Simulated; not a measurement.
# Li3Ag: energies, forces and stress near the listed structure

Aim: see how energy, forces, stress and gap of Li3Ag answer to moves of single atoms, random distortions, further strains and shifts. Nothing is relaxed unless a step says so.

Computed with an electronic-structure code (DFT PBEsol, scalar-relativistic, plane waves, PAW, unless a step's input says otherwise).

**1. Starting point**

It takes space group Fm-3m (No. 225, cubic). The conventional cell has a = 6.404 Å, b = 6.404 Å, c = 6.404 Å, α = 90.00°, β = 90.00°, γ = 90.00°. Around Li (site symmetry -43m) lie 4 Li at 2.77 Å and 4 Ag at 2.77 Å. Li (site symmetry m-3m) has 8 Li at 2.77 Å as nearest neighbours. Ag (site symmetry m-3m) is surrounded by 8 Li at 2.77 Å.

As a file:

```cif
data_structure
_symmetry_space_group_name_H-M 'Fm-3m'
_symmetry_Int_Tables_number 225
_cell_length_a 6.4039
_cell_length_b 6.4039
_cell_length_c 6.4039
_cell_angle_alpha 90.000
_cell_angle_beta 90.000
_cell_angle_gamma 90.000
_cell_volume 262.62
loop_
_atom_site_label
_atom_site_type_symbol
_atom_site_symmetry_multiplicity
_atom_site_Wyckoff_symbol
_atom_site_fract_x
_atom_site_fract_y
_atom_site_fract_z
_atom_site_occupancy
Li1 Li 8 c 0.25000 0.75000 0.75000 1
Li2 Li 4 b 0.50000 0.00000 0.00000 1
Ag1 Ag 4 a 0.00000 0.00000 0.00000 1
```

The structure comes from the Materials Project (structure only).

**2. A distortion of lower symmetry**

Against the listed cell: strain xx, yy, zz, yz, xz, xy = -6.9, +2.1, +2.1, +0.0, +0.0, +0.0 %.

File input.yaml:

```yaml
crystal:
  lattice:
    - [0.0, 3.2681983455, 3.2681983455]
    - [2.9800228455, 0.0, 3.2681983455]
    - [2.9800228455, 3.2681983455, 0.0]
  atoms:
    - { symbol: Li, position: [0.25, 0.25, 0.25] }
    - { symbol: Li, position: [0.75, 0.75, 0.75] }
    - { symbol: Li, position: [0.5, 0.5, 0.5] }
    - { symbol: Ag, position: [0.0, 0.0, 0.0] }
basis:
  ecutwfc: 420
kpoints:
  mp_grid: { grid: [10, 10, 10] }
hamiltonian:
  xc: pbesol
scf:
  occupations: { method: gaussian, width: 0.1 }
output:
  forces: true
  stress: true
  eigenvalues: true
  populations: true
```

Launch:

```
dft run input.yaml --threads 1 --pin off --max-ram 1331MiB --backend cpu --events-out ev --progress --plain --runs-dir out
```

Log, shortened:

```text
Warning: RAYON_NUM_THREADS=1 ignored (pool sized by the plan → 1); use --threads N
[...]
Pseudopotentials: kind: paw
Pseudopotential: Li, paw, valence charge 3, recommended cutoff 420 eV (normal), Li.paw
Pseudopotential: Ag, paw, valence charge 19, recommended cutoff 420 eV (normal), Ag.paw
Functional definition: PBEsol
[...]
Crystal: 4 atoms, lattice volume = 63.660 Å³
Basis set: ecut = 420 eV, 1257 PW (Γ), exchange–correlation on 64×60×60 points (8 copies of the dense FFT grid, shifted against one another)
Bands: 18, of which v1, the nominal top of the filled ones, is band 14 counted from 1 (13 counted from 0)
Symmetry: 16 space group operations
Space group: I4/mmm (ITA 139), of the structure as read, at distance tolerance 4.0e-5 Å
k-points: 102 of 1000
[...]
SCF iter   1: F=—  HF=-8131.759585 eV  |F-HF|=—  |Δ(HF+E_count)|=         —  Δρ=4.48e-3  dr2=1.11e-2  ethr=1.77e-3  ⟨swp⟩=3.4  Hψ=7349  notcnv=0
[...]
SCF iter   6: F=-8131.755157 eV  HF=-8131.755157 eV  |F-HF|=2.33e-8  |Δ(HF+E_count)|=   2.87e-7  Δρ=8.22e-6  dr2=5.91e-8  ethr=3.57e-10  ⟨swp⟩=3.6  Hψ=7318  notcnv=0
[...]
SCF converged after 6 iterations
Free energy (F): -8131.755157 eV
[...]
E sigma→0 (E₀):  -8131.751702 eV
Entropy (-TS):   -0.006910 eV (-1.728 meV/atom)
Fermi energy:    6.032720 eV
[...]
--- Forces (eV/Å), atoms counted from 1 ---
  atom   1  Li     0.00000000     0.00000000    -0.00000000
  atom   2  Li     0.00000000     0.00000000     0.00000000
  atom   3  Li     0.00000000     0.00000000     0.00000000
  atom   4  Ag     0.00000000    -0.00000000    -0.00000000
[...]
--- Stress (GPa, compression-positive) ---
        0.793146      -0.000000       0.000000
       -0.000000       0.347012      -0.000000
        0.000000      -0.000000       0.347012
  P = ⅓ Tr σ = 0.4957 GPa (4.957 kbar)
--- Band table (eV; the first three rows and the last of 102) ---
  k-point 0: bands = ["-86.1567", "-49.6469", "-49.6390", "-49.6390", "-39.7043", "-39.3194", "-39.3058", "0.8770", "1.2246", "1.2246", "1.2639", "1.4621", "1.4878", "9.8427", "10.1606", "10.1606", "10.7570", "11.2984"]
[...]
--- Löwdin populations: 4 sites ---
  site symbol       q [e]
     0     Li      2.8318
     1     Li      2.8318
     2     Li      2.7837
     3     Ag     19.1641
  spilling = 0.013878 (of n_electrons = 28.000000)
```

Run time: 7.5 s. Hardware: 1 thread of an Arm CPU, shared host; peak memory 0.37 GiB.

Site by site:

| atom | Löwdin electrons |
| --- | --- |
| Li1 | 2.83 |
| Li2 | 2.83 |
| Li3 | 2.78 |
| Ag4 | 19.16 |

The Löwdin counts miss 0.39 of the 28 electrons, which the atomic orbitals do not span, so they are no charges.

**3. Changing settings: lower_state_search off**

Changes to input.yaml since step 2:

```diff
@@ -18,6 +18,6 @@
   occupations: { method: gaussian, width: 0.1 }
+  lower_state_search: "off"
 output:
   forces: true
+  eigenvalues: true
   stress: true
-  eigenvalues: true
-  populations: true
```

Launch:

```
dft run input.yaml --threads 1 --pin off --max-ram 1331MiB --backend cpu --events-out ev --progress --plain --runs-dir out
```

Log, shortened:

```text
Warning: RAYON_NUM_THREADS=1 ignored (pool sized by the plan → 1); use --threads N
[...]
[... 4 set-up lines as earlier in the session ...]
[...]
Crystal: 4 atoms, lattice volume = 63.660 Å³
Basis set: ecut = 420 eV, 1257 PW (Γ), exchange–correlation on 64×60×60 points (8 copies of the dense FFT grid, shifted against one another)
Bands: 18, of which v1, the nominal top of the filled ones, is band 14 counted from 1 (13 counted from 0)
[... 2 set-up lines as earlier in the session ...]
k-points: 102 of 1000
[...]
SCF iter   1: F=—  HF=-8131.759585 eV  |F-HF|=—  |Δ(HF+E_count)|=         —  Δρ=4.48e-3  dr2=1.11e-2  ethr=1.77e-3  ⟨swp⟩=3.4  Hψ=7349  notcnv=0
[...]
SCF converged after 6 iterations
Free energy (F): -8131.755157 eV
[...]
E sigma→0 (E₀):  -8131.751702 eV
Entropy (-TS):   -0.006910 eV (-1.728 meV/atom)
Fermi energy:    6.032720 eV
[...]
--- Forces (eV/Å), atoms counted from 1 ---
  atom   1  Li     0.00000000     0.00000000    -0.00000000
  atom   2  Li    -0.00000000     0.00000000     0.00000000
  atom   3  Li     0.00000000     0.00000000    -0.00000000
  atom   4  Ag     0.00000000     0.00000000     0.00000000
[...]
--- Stress (GPa, compression-positive) ---
        0.793146      -0.000000       0.000000
       -0.000000       0.347012      -0.000000
        0.000000       0.000000       0.347012
  P = ⅓ Tr σ = 0.4957 GPa (4.957 kbar)
--- Band table (eV; the first three rows and the last of 102) ---
  k-point 0: bands = ["-86.1567", "-49.6469", "-49.6390", "-49.6390", "-39.7043", "-39.3194", "-39.3058", "0.8770", "1.2246", "1.2246", "1.2639", "1.4621", "1.4878", "9.8427", "10.1606", "10.1606", "10.7570", "11.2984"]
[...]
```

It took 6.1 s on 1 thread of an Arm CPU, shared host; peak memory 0.38 GiB.

| run | ending | energy change | pressure (GPa) | gap (eV) | force (eV/Å) | cycles | time |
| --- | --- | --- | --- | --- | --- | --- | --- |
| step 2 | converged | 0 | 0.5 | 0.00 | 0.00 | 6 | 7.5 s |
| variant | converged | 0.0 meV/atom | 0.5 | 0.00 | 0.00 | 6 | 6.1 s |

The changed input (search for lower states) leaves the energy the same to the digits printed.

**4. Random moves and strain, cell strained**

Against the listed cell: strain xx, yy, zz, yz, xz, xy = +2.5, +2.4, +3.2, +0.0, +0.1, +0.2 %; atoms moved by 0.06 Å root mean square, at most 0.09 Å.

File input.yaml:

```yaml
crystal:
  lattice:
    - [0.0088694015, 3.2788288195, 3.304604517]
    - [3.2863213825, 0.0048989835, 3.308574935]
    - [3.28712187, 3.283599725, 0.004098496]
  atoms:
    - { symbol: Li, position: [0.2517832883, 0.2572830619, 0.2487507613] }
    - { symbol: Li, position: [0.744968691, 0.7433384344, 0.7664712129] }
    - { symbol: Li, position: [0.5050922094, 0.494245694, 0.5059666766] }
    - { symbol: Ag, position: [-0.0018441887, 0.0051328097, -0.0211886507] }
basis:
  ecutwfc: 420
kpoints:
  mp_grid: { grid: [10, 10, 10] }
hamiltonian:
  xc: pbesol
scf:
  occupations: { method: gaussian, width: 0.1 }
output:
  forces: true
  stress: true
  eigenvalues: true
  populations: true
  write_density: true
  write_potential: true
  elf: true
  volumetric_format: npy
```

Launch:

```
dft run input.yaml --threads 1 --pin off --max-ram 1331MiB --backend cpu --events-out ev --progress --plain --runs-dir out
```

Log, shortened:

```text
Warning: RAYON_NUM_THREADS=1 ignored (pool sized by the plan → 1); use --threads N
[...]
[... 4 set-up lines as earlier in the session ...]
[...]
Crystal: 4 atoms, lattice volume = 71.126 Å³
Basis set: ecut = 420 eV, 1407 PW (Γ), exchange–correlation on 64×64×64 points (8 copies of the dense FFT grid, shifted against one another)
Bands: 18, of which v1, the nominal top of the filled ones, is band 14 counted from 1 (13 counted from 0)
Symmetry: 1 space group operations
Space group: P1 (ITA 1), of the structure as read, at distance tolerance 4.1e-5 Å
k-points: 504 of 1000 (time reversal used)
[...]
E sigma→0 (E₀):  -8131.696523 eV
Entropy (-TS):   -0.007947 eV (-1.987 meV/atom)
Fermi energy:    5.146351 eV
[...]
--- Forces (eV/Å), atoms counted from 1 ---
  atom   1  Li    -0.06551890    -0.01705229    -0.05427034
  atom   2  Li    -0.09042054    -0.10214367     0.07855981
  atom   3  Li     0.04622873    -0.01409278    -0.00651023
  atom   4  Ag     0.10969048     0.13326407    -0.01777560
[...]
--- Stress (GPa, compression-positive) ---
       -2.086543       0.108204      -0.081840
        0.108204      -2.060694      -0.031441
       -0.081840      -0.031441      -2.057670
  P = ⅓ Tr σ = -2.0683 GPa (-20.683 kbar)
--- Band table (eV; the first three rows and the last of 504) ---
  k-point 0: bands = ["-86.8815", "-50.3741", "-50.3701", "-50.3641", "-40.8291", "-40.4170", "-40.4091", "0.2521", "0.5463", "0.5529", "0.5671", "0.7539", "0.7555", "8.8212", "8.8730", "8.9018", "9.7856", "9.8268"]
[...]
--- Löwdin populations: 4 sites ---
  site symbol       q [e]
     0     Li      2.8333
     1     Li      2.8334
     2     Li      2.7977
     3     Ag     19.1757
  spilling = 0.012853 (of n_electrons = 28.000000)
```

Wall time 84 s (1 thread of an Arm CPU, shared host); peak memory 0.83 GiB.

By site:

```
atom  Löwdin electrons
 Li1              2.83
 Li2              2.83
 Li3              2.80
 Ag4             19.18
```

The Löwdin counts miss 0.36 of the 28 electrons, which the atomic orbitals do not span, so they are no charges.

Density in a lattice plane of the grid's cell (edges 4.66 and 4.65 Å, at 0.005 of the third edge), which holds Ag.

Ten even steps from ' ' (0.05 e/Å³) to '@' (20.11 e/Å³):
```
@@@@**--..                                ::==##
**##++--..                                  ::==
------::..                                    ..
  ......                                        
                                                
                                                
                                                
                                                
                                                
                                                
                                                
                                                
                                                
                                                
                                                
                                                
..                                      ........
--::                                    ..--====
**==::                                  ..==**##
@@%%==::                                ..--**@@
```
Columns run along the first of these edges and rows up along the second, over one cell in 24 and 20 even steps from the bottom left corner. Atoms in the plane (fractional): Ag at (1.00, 0.98).

ELF in the same plane.

Values, 12 rows by 12 columns:
```
0.76 0.71 0.50 0.26 0.27 0.35 0.35 0.36 0.36 0.26 0.32 0.56
0.51 0.56 0.46 0.28 0.26 0.34 0.27 0.21 0.31 0.34 0.25 0.33
0.26 0.33 0.31 0.24 0.26 0.34 0.24 0.09 0.10 0.27 0.34 0.25
0.29 0.25 0.25 0.26 0.30 0.36 0.30 0.10 0.05 0.12 0.33 0.35
0.38 0.35 0.33 0.33 0.35 0.38 0.36 0.22 0.10 0.11 0.24 0.37
0.37 0.36 0.30 0.26 0.29 0.35 0.37 0.35 0.29 0.25 0.29 0.34
0.35 0.33 0.20 0.09 0.08 0.19 0.33 0.37 0.35 0.33 0.33 0.34
0.29 0.33 0.25 0.08 0.03 0.07 0.26 0.34 0.30 0.27 0.26 0.26
0.22 0.27 0.32 0.21 0.07 0.08 0.23 0.33 0.26 0.22 0.24 0.23
0.36 0.23 0.26 0.33 0.26 0.19 0.28 0.34 0.25 0.26 0.40 0.45
0.62 0.45 0.24 0.27 0.35 0.34 0.36 0.36 0.26 0.28 0.51 0.65
0.85 0.64 0.39 0.23 0.31 0.38 0.38 0.39 0.30 0.24 0.47 0.72
```
Columns run along the first of these edges and rows up along the second, over one cell in 12 and 12 even steps from the bottom left corner. Atoms in the plane (fractional): Ag at (1.00, 0.98).

Both are smooth fields of the valence electrons: close to the nuclei they are not physical.

Sizes of the forces (eV/Å): Li1 0.09, Li2 0.16, Li3 0.05, Ag4 0.17.

**5. A change within a subgroup**

What differs from the listed cell: strain xx, yy, zz, yz, xz, xy = +1.0, -5.7, -4.3, +0.0, +0.0, +0.0 %; atoms moved by 0.25 Å root mean square, at most 0.37 Å.

File input.yaml:

```yaml
crystal:
  lattice:
    - [0.0, 3.0208156885, 3.064138072]
    - [3.23460989, 0.0, 3.064138072]
    - [3.23460989, 3.0208156885, 0.0]
  atoms:
    - { symbol: Li, position: [0.2855075034, 0.2144924966, 0.2144924966] }
    - { symbol: Li, position: [0.7855075034, 0.7144924966, 0.7144924966] }
    - { symbol: Li, position: [0.4874375675, 0.5125624325, 0.5125624325] }
    - { symbol: Ag, position: [-0.0584525744, 0.0584525744, 0.0584525744] }
basis:
  ecutwfc: 420
kpoints:
  mp_grid: { grid: [10, 10, 10] }
hamiltonian:
  xc: pbesol
scf:
  occupations: { method: gaussian, width: 0.1 }
output:
  forces: true
  stress: true
  eigenvalues: true
```

Launch:

```
dft run input.yaml --threads 1 --pin off --max-ram 1331MiB --backend cpu --events-out ev --progress --plain --runs-dir out
```

Log, shortened:

```text
Warning: RAYON_NUM_THREADS=1 ignored (pool sized by the plan → 1); use --threads N
[...]
[... 4 set-up lines as earlier in the session ...]
[...]
Crystal: 4 atoms, lattice volume = 59.880 Å³
Basis set: ecut = 420 eV, 1171 PW (Γ), exchange–correlation on 60×60×60 points (8 copies of the dense FFT grid, shifted against one another)
Bands: 18, of which v1, the nominal top of the filled ones, is band 14 counted from 1 (13 counted from 0)
Symmetry: 4 space group operations
Space group: Fmm2 (ITA 42), of the structure as read, at distance tolerance 3.9e-5 Å
k-points: 171 of 1000 (time reversal used)
[...]
SCF converged after 6 iterations
Free energy (F): -8131.083742 eV
[...]
E sigma→0 (E₀):  -8131.080196 eV
Entropy (-TS):   -0.007092 eV (-1.773 meV/atom)
Fermi energy:    6.601382 eV
[...]
--- Forces (eV/Å), atoms counted from 1 ---
  atom   1  Li     1.18368592     0.00000000    -0.00000000
  atom   2  Li     1.18368592    -0.00000000     0.00000000
  atom   3  Li    -0.69527945     0.00000000     0.00000000
  atom   4  Ag    -1.67190003     0.00000000     0.00000000
[...]
--- Stress (GPa, compression-positive) ---
        2.213239      -0.000000       0.000000
       -0.000000       8.129329       0.000000
        0.000000       0.000000       8.143971
  P = ⅓ Tr σ = 6.1622 GPa (61.622 kbar)
--- Band table (eV; the first three rows and the last of 171) ---
  k-point 0: bands = ["-85.8703", "-49.3854", "-49.3845", "-49.3081", "-39.1261", "-38.7198", "-38.7060", "1.3072", "1.4239", "1.5288", "1.5327", "1.6870", "1.7271", "9.8124", "9.8212", "10.9492", "11.8239", "12.5134"]
[...]
```

It took 19 s on 1 thread of an Arm CPU, shared host; peak memory 0.46 GiB.

**6. A single atom displaced**

Against the listed cell: atom 2 (Li) moved by 0.05 Å.

File input.yaml:

```yaml
crystal:
  lattice:
    - [0.0, 3.20195, 3.20195]
    - [3.20195, 0.0, 3.20195]
    - [3.20195, 3.20195, 0.0]
  atoms:
    - { symbol: Li, position: [0.25, 0.25, 0.25] }
    - { symbol: Li, position: [0.752870126, 0.7539101173, 0.7552998954] }
    - { symbol: Li, position: [0.5, 0.5, 0.5] }
    - { symbol: Ag, position: [0.0, 0.0, 0.0] }
basis:
  ecutwfc: 420
kpoints:
  mp_grid: { grid: [10, 10, 10] }
hamiltonian:
  xc: pbesol
scf:
  occupations: { method: gaussian, width: 0.1 }
output:
  forces: true
  stress: true
  eigenvalues: true
  write_density: true
  write_potential: true
  elf: true
  volumetric_format: npy
```

Launch:

```
dft run input.yaml --threads 1 --pin off --max-ram 1331MiB --backend cpu --events-out ev --progress --plain --runs-dir out
```

Log:

```text
Warning: RAYON_NUM_THREADS=1 ignored (pool sized by the plan → 1); use --threads N
Engine: dft, aarch64-unknown-linux-gnu
[... 4 set-up lines as earlier in the session ...]
  exchange = pbesol_x
  correlation = pbesol_c
Crystal: 4 atoms, lattice volume = 65.656 Å³
Basis set: ecut = 420 eV, 1243 PW (Γ), exchange–correlation on 64×64×64 points (8 copies of the dense FFT grid, shifted against one another)
Bands: 18, of which v1, the nominal top of the filled ones, is band 14 counted from 1 (13 counted from 0)
[... 1 set-up line as earlier in the session ...]
Space group: P1 (ITA 1), of the structure as read, at distance tolerance 4.0e-5 Å
k-points: 504 of 1000 (time reversal used)
Non-local potential: Li, projectors of the file, l = 0: 3, l = 1: 2, l = 2: 1
Non-local potential: Ag, projectors of the file, l = 0: 3, l = 1: 2, l = 2: 2, l = 3: 1
PAW form: soft (Blöchl's): semilocal exchange-correlation on the pseudo side does not see the compensation charge
PAW frozen core: Ag, regenerated for the run's functional, and the local potential with it (the file was generated under x = pbe(κ = 0.804, μ = 0.2195149727645171), c = pbe(β = 0.06672455060314922))
PAW one-centre angular grid: Li, 110 points (default); XC on 64 Gauss nodes
PAW one-centre angular grid: Ag, 590 points (default); XC on 64 Gauss nodes
Initial density: superposition of atomic densities (neutral atoms: chi_scale 0, normalization atom), corrected by the library's trained network
Initial wavefunctions: pseudopotential atomic-orbital guess
Functional: x = pbesol(κ = 0.804, μ = 0.12345679012345678), c = pbesol(β = 0.046)
SCF iter   1: F=—  HF=-8131.762961 eV  |F-HF|=—  |Δ(HF+E_count)|=         —  Δρ=4.33e-3  dr2=1.03e-2  ethr=1.77e-3  ⟨swp⟩=3.4  Hψ=36240  notcnv=0
preconditioner: auto → Kerker (q_TF=auto, 2.367 Å⁻¹)  [metal: Δε(μ)=0.028 eV  Ē_g=7.128 eV  σ=0.100 eV  W_gap=0.16  n_scr=14 (ndim 8)  ℏωp=17.1 eV  f_vac=0.000  D(μ)=1.48/eV (n_scr^D=14)]
SCF iter   2: F=—  HF=-8131.759156 eV  |F-HF|=—  |Δ(HF+E_count)|=   3.80e-3  Δρ=1.14e-3  dr2=4.11e-4  ethr=3.66e-5  ⟨swp⟩=2.4  Hψ=19079  notcnv=0
SCF iter   3: F=—  HF=-8131.758783 eV  |F-HF|=—  |Δ(HF+E_count)|=   3.73e-4  Δρ=5.10e-4  dr2=1.40e-4  ethr=1.47e-6  ⟨swp⟩=2.0  Hψ=11381  notcnv=0
SCF iter   4: F=—  HF=-8131.758726 eV  |F-HF|=—  |Δ(HF+E_count)|=   5.71e-5  Δρ=1.48e-4  dr2=3.15e-5  ethr=5.00e-7  ⟨swp⟩=2.0  Hψ=13173  notcnv=0
SCF iter   5: F=—  HF=-8131.758705 eV  |F-HF|=—  |Δ(HF+E_count)|=   2.07e-5  Δρ=3.80e-5  dr2=1.25e-6  ethr=1.12e-7  ⟨swp⟩=2.0  Hψ=10053  notcnv=0
SCF iter   6: F=-8131.758705 eV  HF=-8131.758705 eV  |F-HF|=3.04e-8  |Δ(HF+E_count)|=   2.78e-7  Δρ=7.85e-6  dr2=6.87e-8  ethr=3.57e-10  ⟨swp⟩=6.2  Hψ=53442  notcnv=0
SCF 1 converged in 6 iterations: F = -8131.758705 eV  dr2 = 6.87e-8
```

Wall time 71 s (1 thread of an Arm CPU, shared host).

Time ran out before the run ended; nothing from it is used below.

(Part 1 of 2 ends here.)
